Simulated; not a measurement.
# InHg: response to strain, part 2 of 2

InHg is deformed so: equal xx and yy strain of -1 %. What stress and forces result, by LAPW, PAW and all-electron datasets made for the crystal?

DFT PBEsol; a database cell (COD). «Crystal datasets» are all-electron PAW datasets made for this crystal. Earlier steps stand in the parts before.

**4. PAW on the default files**

input.yaml reads:

```yaml
crystal:
  lattice:
    - [1.7681415556, 1.0208370031, 4.38933]
    - [-1.7681415556, 1.0208370031, 4.38933]
    - [0.0, -2.0416740062, 4.38933]
  atoms:
    - { symbol: In, position: [0.5, 0.5, 0.5] }
    - { symbol: Hg, position: [0.0, 0.0, 0.0] }
kpoints:
  mp_grid: { grid: [11, 11, 11] }
scf:
  occupations: { method: fermi_dirac, width: 0.05 }
hamiltonian:
  xc: pbesol
  pseudopotentials: { kind: paw }
output:
  forces: true
  stress: true
  eigenvalues: true
  efg: { contact_densities: true }
```

The run is started by

```console
$ dft run input.yaml --threads 1 --pin off --max-ram 3072MiB --backend cpu --events-out ev --progress --plain --runs-dir out
```

Output:

```text
In, Hg: output.efg is read without spin–orbit coupling, which moves field gradients at and beside such atoms by some per cent and up to a factor of two; PAW files take it under magnetization.noncollinear and magnetization.spin_orbit
Engine: dft
Pseudopotentials: kind: paw
Pseudopotential: In, paw, valence charge 13, recommended cutoff 420 eV (normal)
Pseudopotential: Hg, paw, valence charge 20, recommended cutoff 420 eV (normal)
Functional definition: PBEsol
  exchange = pbesol_x
  correlation = pbesol_c
Crystal: 2 atoms, lattice volume = 47.536 Å³
Basis set: ecut = 420 eV, 909 PW (Γ), exchange–correlation on 72×72×72 points (8 copies of the dense FFT grid, shifted against one another)
Bands: 21, of which v1, the nominal top of the filled ones, is band 17 counted from 1 (16 counted from 0)
Symmetry: 12 space group operations
Space group: R-3m (ITA 166), of the structure as read, at distance tolerance 3.6e-5 Å
k-points: 146 of 1331
Non-local potential: In, projectors of the file, l = 0: 2, l = 1: 2, l = 2: 2, l = 3: 2
Non-local potential: Hg, projectors of the file, l = 0: 3, l = 1: 2, l = 2: 2, l = 3: 1
PAW form: soft (Blöchl's): semilocal exchange-correlation on the pseudo side does not see the compensation charge
PAW frozen core: In, regenerated for the run's functional, and the local potential with it (the file was generated under x = pbe(κ = 0.804, μ = 0.2195149727645171), c = pbe(β = 0.06672455060314922))
PAW frozen core: Hg, regenerated for the run's functional, and the local potential with it (the file was generated under x = pbe(κ = 0.804, μ = 0.2195149727645171), c = pbe(β = 0.06672455060314922))
PAW one-centre angular grid: In, 590 points (default); XC on 64 Gauss nodes
PAW one-centre angular grid: Hg, 590 points (default); XC on 64 Gauss nodes
Initial density: superposition of atomic densities (neutral atoms: chi_scale 0, normalization atom), corrected by the library's trained network
Initial wavefunctions: pseudopotential atomic-orbital guess
Functional: x = pbesol(κ = 0.804, μ = 0.12345679012345678), c = pbesol(β = 0.046)
SCF iter   1: F=—  HF=-19193.485868 eV  |F-HF|=—  |Δ(HF+E_count)|=         —  Δρ=3.77e-3  dr2=7.78e-3  ethr=1.77e-3  ⟨swp⟩=6.0  Hψ=13564  notcnv=0
preconditioner: auto → Kerker (q_TF=auto, 2.567 Å⁻¹)  [metal: Δε(μ)=0.005 eV  Ē_g=14.435 eV  σ=0.050 eV  W_gap=0.02  n_scr=14 (ndim 8)  ℏωp=26.9 eV  f_vac=0.000  D(μ)=1.04/eV (n_scr^D=2)]
SCF iter   2: F=—  HF=-19193.483835 eV  |F-HF|=—  |Δ(HF+E_count)|=   2.03e-3  Δρ=1.52e-3  dr2=1.53e-3  ethr=2.36e-5  ⟨swp⟩=2.7  Hψ=6044  notcnv=0
SCF iter   3: F=—  HF=-19193.483312 eV  |F-HF|=—  |Δ(HF+E_count)|=   5.23e-4  Δρ=5.11e-4  dr2=1.48e-4  ethr=4.64e-6  ⟨swp⟩=2.1  Hψ=4449  notcnv=0  defer=2
SCF iter   4: F=—  HF=-19193.483281 eV  |F-HF|=—  |Δ(HF+E_count)|=   3.11e-5  Δρ=1.22e-4  dr2=9.59e-6  ethr=4.50e-7  ⟨swp⟩=2.6  Hψ=4578  notcnv=0  defer=2
SCF iter   5: F=—  HF=-19193.483277 eV  |F-HF|=—  |Δ(HF+E_count)|=   4.29e-6  Δρ=5.46e-5  dr2=1.24e-6  ethr=2.91e-8  ⟨swp⟩=2.0  Hψ=4069  notcnv=0  defer=2
SCF iter   6: F=—  HF=-19193.483276 eV  |F-HF|=—  |Δ(HF+E_count)|=   2.22e-7  Δρ=1.57e-5  dr2=1.16e-7  ethr=3.74e-9  ⟨swp⟩=2.0  Hψ=5015  notcnv=0  defer=2
SCF iter   7: F=-19193.483276 eV  HF=-19193.483276 eV  |F-HF|=1.31e-9  |Δ(HF+E_count)|=   3.90e-9  Δρ=3.37e-6  dr2=6.38e-9  ethr=3.03e-10  ⟨swp⟩=5.2  Hψ=10594  notcnv=0
SCF 1 converged in 7 iterations: F = -19193.483276 eV  dr2 = 6.38e-9
SCF converged after 7 iterations
Free energy (F): -19193.483276 eV
Harris-Foulkes:  -19193.483276 eV  (|F-HF|=1.31e-9)
Internal energy: -19193.475207 eV  (E = F + TS)
E sigma→0 (E₀):  -19193.479242 eV
Entropy (-TS):   -0.008069 eV (-4.035 meV/atom)
Fermi energy:    13.157259 eV
--- Per-component energies (eV) ---
  E_band       = -417.445029
  E_kinetic    = 847.222875
  E_local      = -3723.533587  (includes V_loc(G=0)·N_el)
  E_nonlocal   = 442.653749
  E_hartree    = 1561.422588
  E_xc         = -433.964021
  E_vxc        = -363.456544  (∫ρ·V_xc dr)
  E_paw        = -13882.312399  (= ΣΔE_a)
  E_vpaw       = -743.174132  (= ΣTr[D̂ρ^β])
  E_aug_tail   = 0.000914  (compensation charges beyond the density's cutoff)
  E_ewald      = -4005.529880
  E_core_change = 0.564554  (= ΣΔE_core)
  E_smearing   = -0.008069  (= −TS)
  E_closure    = 0.000000  (closes the sum)
  Σ components = -19193.483276   (vs F -19193.483276, Δ=0.00e0)
--- Forces (eV/Å), atoms counted from 1 ---
  atom   1  In    -0.00000000     0.00000000     0.00000000
  atom   2  Hg     0.00000000     0.00000000    -0.00000000
  max |Σ_I F_I| component: 1.47e-29 eV/Å
--- Stress (GPa, compression-positive) ---
        1.546832       0.000000       0.000000
        0.000000       1.546832       0.000000
        0.000000       0.000000       1.058928
  P = ⅓ Tr σ = 1.3842 GPa (13.842 kbar)
--- PAW observables at the nuclei: V_zz in 10²¹ V/m², potentials from the cell's mean, atoms counted from 1 ---
  atom   1  In V_zz =    -6.338888   η = 0.0000   by run symmetry: allowed
            electrostatic potential = -7943.192821 V   contact ρ = 1131411.639096 e/Å³
  atom   2  Hg V_zz =   -16.391762   η = 0.0000   by run symmetry: allowed
            electrostatic potential = -16793.945733 V   contact ρ = 14111888.600108 e/Å³
--- Band table (eV; the first three rows and the last of 146) ---
  k-point 0: bands = ["-102.2152", "-50.6269", "-50.5688", "-50.5688", "-1.4992", "-1.4770", "-1.4770", "-1.3776", "-1.3776", "3.2491", "5.5394", "5.9213", "5.9213", "6.1618", "6.1618", "11.9071", "13.5378", "19.8523", "19.8523", "22.7079", "23.5816"]
  k-point 1: bands = ["-102.2152", "-50.6268", "-50.5693", "-50.5689", "-1.4914", "-1.4765", "-1.4620", "-1.3848", "-1.3768", "3.4000", "5.5791", "5.8964", "5.9635", "6.0951", "6.1407", "11.9623", "13.7716", "18.7379", "19.6689", "22.2710", "22.7524"]
  k-point 2: bands = ["-102.2152", "-50.6267", "-50.5708", "-50.5693", "-1.4993", "-1.4471", "-1.4245", "-1.4038", "-1.3716", "3.8412", "5.6397", "5.8723", "5.9515", "6.0615", "6.1021", "12.0694", "14.4316", "16.6783", "19.2655", "20.7677", "21.7002"]
  k-point 145: bands = ["-102.2152", "-50.6269", "-50.5694", "-50.5689", "-1.4693", "-1.4530", "-1.4445", "-1.3653", "-1.3533", "5.2672", "5.3531", "5.8559", "5.8703", "6.0917", "6.1810", "6.3691", "18.9357", "19.9971", "21.1792", "23.0181", "23.2726"]
```

Wall time 8.8 s (1 thread of Arm Neoverse V2, shared host); peak memory 0.48 GiB.

In short: pressure 1.38 GPa; no gap; Vzz In1 -6.34 (η = 0.00), Hg2 -16.39 (η = 0.00) (10²¹ V/m²).

**5. All-electron PAW on datasets made for the crystal**

Changes to input.yaml since step 4:

```diff
@@ -14,3 +14,3 @@
   xc: pbesol
-  pseudopotentials: { kind: paw }
+  pseudopotentials: { kind: all_electron, datasets: crystal }
 output:
```

The run is started by

```console
$ dft run input.yaml --threads 1 --pin off --max-ram 3072MiB --backend cpu --events-out ev --progress --plain --runs-dir out
```

Output:

```text
hamiltonian.pseudopotentials.datasets: crystal makes datasets for this crystal and solves the spheres of its atoms anew in each pass: cutoff 260.0 eV, the density's 1040.0 eV; for an error of 0.50 meV an atom under PBE, 1.0 meV for the cell; an energy difference from a run of another recipe may be off by several times the error for the cell, under r2SCAN by more, where some 0.1 meV an atom stays at smaller errors; In in spheres of 1.376 Å, 13 of its electrons in bands; Hg in spheres of 1.376 Å, 12 of its electrons in bands
In, Hg: output.efg is read without spin–orbit coupling, which moves field gradients at and beside such atoms by some per cent and up to a factor of two; PAW files take it under magnetization.noncollinear and magnetization.spin_orbit
[... 2 set-up lines as earlier in the session ...]
Pseudopotential: In, paw, valence charge 13, recommended cutoff 260 eV (normal), Koelling and Harmon's equation, gaussian nucleus
Pseudopotential: Hg, paw, valence charge 12, recommended cutoff 260 eV (normal), Koelling and Harmon's equation, gaussian nucleus
[... 3 set-up lines as earlier in the session ...]
Crystal: 2 atoms, lattice volume = 47.536 Å³
Basis set: ecut = 260 eV, 449 PW (Γ), exchange–correlation on 54×54×54 points (8 copies of the dense FFT grid, shifted against one another)
Bands: 17, of which v1, the nominal top of the filled ones, is band 13 counted from 1 (12 counted from 0)
[... 2 set-up lines as earlier in the session ...]
k-points: 146 of 1331
Non-local potential: In, projectors of the file, l = 0: 1, l = 1: 1, l = 2: 2
Non-local potential: Hg, projectors of the file, l = 0: 1, l = 1: 1, l = 2: 2
[... 1 set-up line as earlier in the session ...]
PAW one-centre angular grid: In, 590 points (default); XC on its mesh's 1869 points in the sphere
PAW one-centre angular grid: Hg, 590 points (default); XC on its mesh's 1813 points in the sphere
Initial density: superposition of atomic densities (neutral atoms: chi_scale 0, normalization atom)
[... 2 set-up lines as earlier in the session ...]
iter 1 solved again at ethr=3.48e-3 eV; its pass at ethr=1.00e-1 eV (dr2=8.70e-1 eV) is discarded
SCF iter   1: F=—  HF=-693658.298501 eV  |F-HF|=—  |Δ(HF+E_count)|=         —  Δρ=3.49e-2  dr2=8.29e-1  ethr=3.48e-3  ⟨swp⟩=3.0  Hψ=13518  notcnv=0
preconditioner: auto → Kerker (q_TF=auto, 2.451 Å⁻¹)  [metal: Δε(μ)=0.047 eV  Ē_g=14.041 eV  σ=0.050 eV  W_gap=0.23  n_scr=14 (ndim 8)  ℏωp=26.9 eV  f_vac=0.000  D(μ)=0.86/eV (n_scr^D=2)]
SCF iter   2: F=—  HF=-693658.150692 eV  |F-HF|=—  |Δ(HF+E_count)|=   1.48e-1  Δρ=2.01e-2  dr2=2.88e-1  ethr=3.32e-3  ⟨swp⟩=2.0  Hψ=4968  notcnv=0
iter 3 solved again at ethr=2.89e-5 eV; its pass at ethr=1.15e-3 eV (dr2=7.22e-3 eV) is discarded
SCF iter   3: F=—  HF=-693658.039850 eV  |F-HF|=—  |Δ(HF+E_count)|=   1.11e-1  Δρ=4.04e-3  dr2=7.13e-3  ethr=2.89e-5  ⟨swp⟩=2.0  Hψ=11394  notcnv=0  defer=2
SCF iter   4: F=—  HF=-693658.050831 eV  |F-HF|=—  |Δ(HF+E_count)|=   1.10e-2  Δρ=2.66e-3  dr2=2.49e-3  ethr=2.85e-5  ⟨swp⟩=3.0  Hψ=5914  notcnv=0  defer=2
SCF iter   5: F=—  HF=-693658.052836 eV  |F-HF|=—  |Δ(HF+E_count)|=   2.01e-3  Δρ=6.12e-4  dr2=2.94e-4  ethr=9.96e-6  ⟨swp⟩=3.0  Hψ=4896  notcnv=0
SCF iter   6: F=—  HF=-693658.052894 eV  |F-HF|=—  |Δ(HF+E_count)|=   5.82e-5  Δρ=1.65e-4  dr2=2.00e-5  ethr=1.17e-6  ⟨swp⟩=3.0  Hψ=6363  notcnv=0
SCF iter   7: F=—  HF=-693658.052895 eV  |F-HF|=—  |Δ(HF+E_count)|=   1.11e-6  Δρ=4.58e-5  dr2=1.32e-6  ethr=8.00e-8  ⟨swp⟩=3.0  Hψ=4604  notcnv=0
SCF iter   8: F=—  HF=-693658.052895 eV  |F-HF|=—  |Δ(HF+E_count)|=   3.04e-7  Δρ=2.00e-5  dr2=2.79e-7  ethr=5.27e-9  ⟨swp⟩=3.0  Hψ=5868  notcnv=0
SCF iter   9: F=-693658.052895 eV  HF=-693658.052895 eV  |F-HF|=1.98e-8  |Δ(HF+E_count)|=   9.84e-8  Δρ=7.85e-6  dr2=3.54e-8  ethr=1.12e-9  ⟨swp⟩=3.0  Hψ=5234  notcnv=0
SCF 1 converged in 9 iterations: F = -693658.052896 eV  dr2 = 3.54e-8
  Residual-converged pass: ⟨swp⟩=3.0  Hψ=4957  notcnv=0  max |occ|·‖R‖ = 5.2e-6 eV (tolerance 5.3e-6 eV)  dr2=3.56e-8  dr2_onsite=1.04e-8  max |Δocc| = 7.7e-10
SCF converged after 9 iterations
Free energy (F): -693658.052896 eV
Harris-Foulkes:  -693658.052896 eV  (|F-HF|=1.98e-8)
Internal energy: -693658.044826 eV  (E = F + TS)
E sigma→0 (E₀):  -693658.048861 eV
Entropy (-TS):   -0.008070 eV (-4.035 meV/atom)
Past the cutoff: the bands carry plane waves up to 1.75 times it, of which those up to 1.5 times it add -0.000305 eV an atom, each by itself; the spheres take 0.000560 eV an atom off the energy for waves past 1.75 times it
By the cutoff:   a pressure is off by up to 0.009 GPa (1.2 times the spheres' own share and the shells' term, over an atom's volume, and 0.004 GPa: a bound that held against runs at twice the plane waves)
Past the cutoffs: a stress includes 0.0003 GPa for waves and charges beyond them, in addition to the slope of what the spheres take
In the spheres:  the bands' charges fall short by 4.7e-6 e at most (sound up to 1e-3)
Fermi energy:    16.524640 eV
--- Per-component energies (eV) ---
  The terms above E_closure are by the made datasets' own strengths, without shells solved beside the bands.
--- Forces (eV/Å), atoms counted from 1 ---
  atom   1  In     0.00000000     0.00000000     0.00000000
  atom   2  Hg     0.00000000     0.00000000    -0.00000000
  max |Σ_I F_I| component: 7.63e-30 eV/Å
--- Stress (GPa, compression-positive) ---
        1.553260       0.000000       0.000000
        0.000000       1.553260       0.000000
        0.000000       0.000000       1.073925
  P = ⅓ Tr σ = 1.3935 GPa (13.935 kbar)
--- PAW observables at the nuclei: V_zz in 10²¹ V/m², potentials from the cell's mean, atoms counted from 1 ---
  atom   1  In V_zz =    -6.375219   η = 0.0000   by run symmetry: allowed
            electrostatic potential = -7941.259511 V   contact ρ = 1131341.712160 e/Å³
  atom   2  Hg V_zz =   -16.252927   η = 0.0000   by run symmetry: allowed
            electrostatic potential = -16790.864024 V   contact ρ = 14102914.831208 e/Å³
--- Band table (eV; the first three rows and the last of 146) ---
  k-point 0: bands = ["1.8677", "1.8927", "1.8927", "1.9902", "1.9902", "6.6165", "8.9075", "9.2870", "9.2870", "9.5298", "9.5298", "15.2743", "16.9054", "23.2197", "23.2197"]
  k-point 1: bands = ["1.8759", "1.8927", "1.9076", "1.9830", "1.9910", "6.7673", "8.9472", "9.2622", "9.3293", "9.4630", "9.5087", "15.3296", "17.1391", "22.1055", "23.0365"]
  k-point 2: bands = ["1.8697", "1.9203", "1.9447", "1.9640", "1.9967", "7.2086", "9.0072", "9.2393", "9.3188", "9.4284", "9.4689", "15.4367", "17.7990", "20.0458", "22.6333"]
  k-point 145: bands = ["1.8996", "1.9147", "1.9253", "2.0024", "2.0143", "8.6345", "8.7204", "9.2217", "9.2363", "9.4592", "9.5489", "9.7369", "22.3035", "23.3652", "24.5465"]
```

Run time: 28 s. Hardware: 1 thread of Arm Neoverse V2, shared host; peak memory 0.62 GiB.

This run gives: pressure 1.39 GPa; no gap; Vzz In1 -6.38 (η = 0.00), Hg2 -16.25 (η = 0.00) (10²¹ V/m²).

**6. Stress and forces compared**

Stress (GPa, compression positive):

```csv
method,xx,yy,zz,yz,xz,xy
LAPW,1.55,1.55,1.07,0.00,0.00,0.00
PAW,1.55,1.55,1.06,0.00,0.00,0.00
crystal datasets,1.55,1.55,1.07,0.00,0.00,0.00
```

```
          method  pressure (GPa)  Vzz In1 (10²¹ V/m²)  Vzz Hg2 (10²¹ V/m²)  SCF cycles, all passes
            LAPW            1.39                    –                    –                       8
             PAW            1.38                -6.34               -16.39                       7
crystal datasets            1.39                -6.38               -16.25                       9
```

**7. What came out**

The summary covers parts 1 to 2.

```
                                 quantity                                           value
                                 pressure  LAPW 1.39, PAW 1.38, crystal datasets 1.39 GPa
largest shear or deviatoric stress (LAPW)                                        0.32 GPa
```

In words: The largest part of the stress beyond the pressure is 0.32 GPa in size, in the zz component; the atoms are carried along and not relaxed. No run of the undeformed cell stands beside it, so the pressure holds what the given cell had before the change. PAW: stress within 0.02 GPa of LAPW. Crystal datasets: stress within 0.01 GPa of LAPW. Spin-orbit coupling is left out, though the cell holds Hg; in elements this heavy it can shift bands and gaps by tenths of an eV.
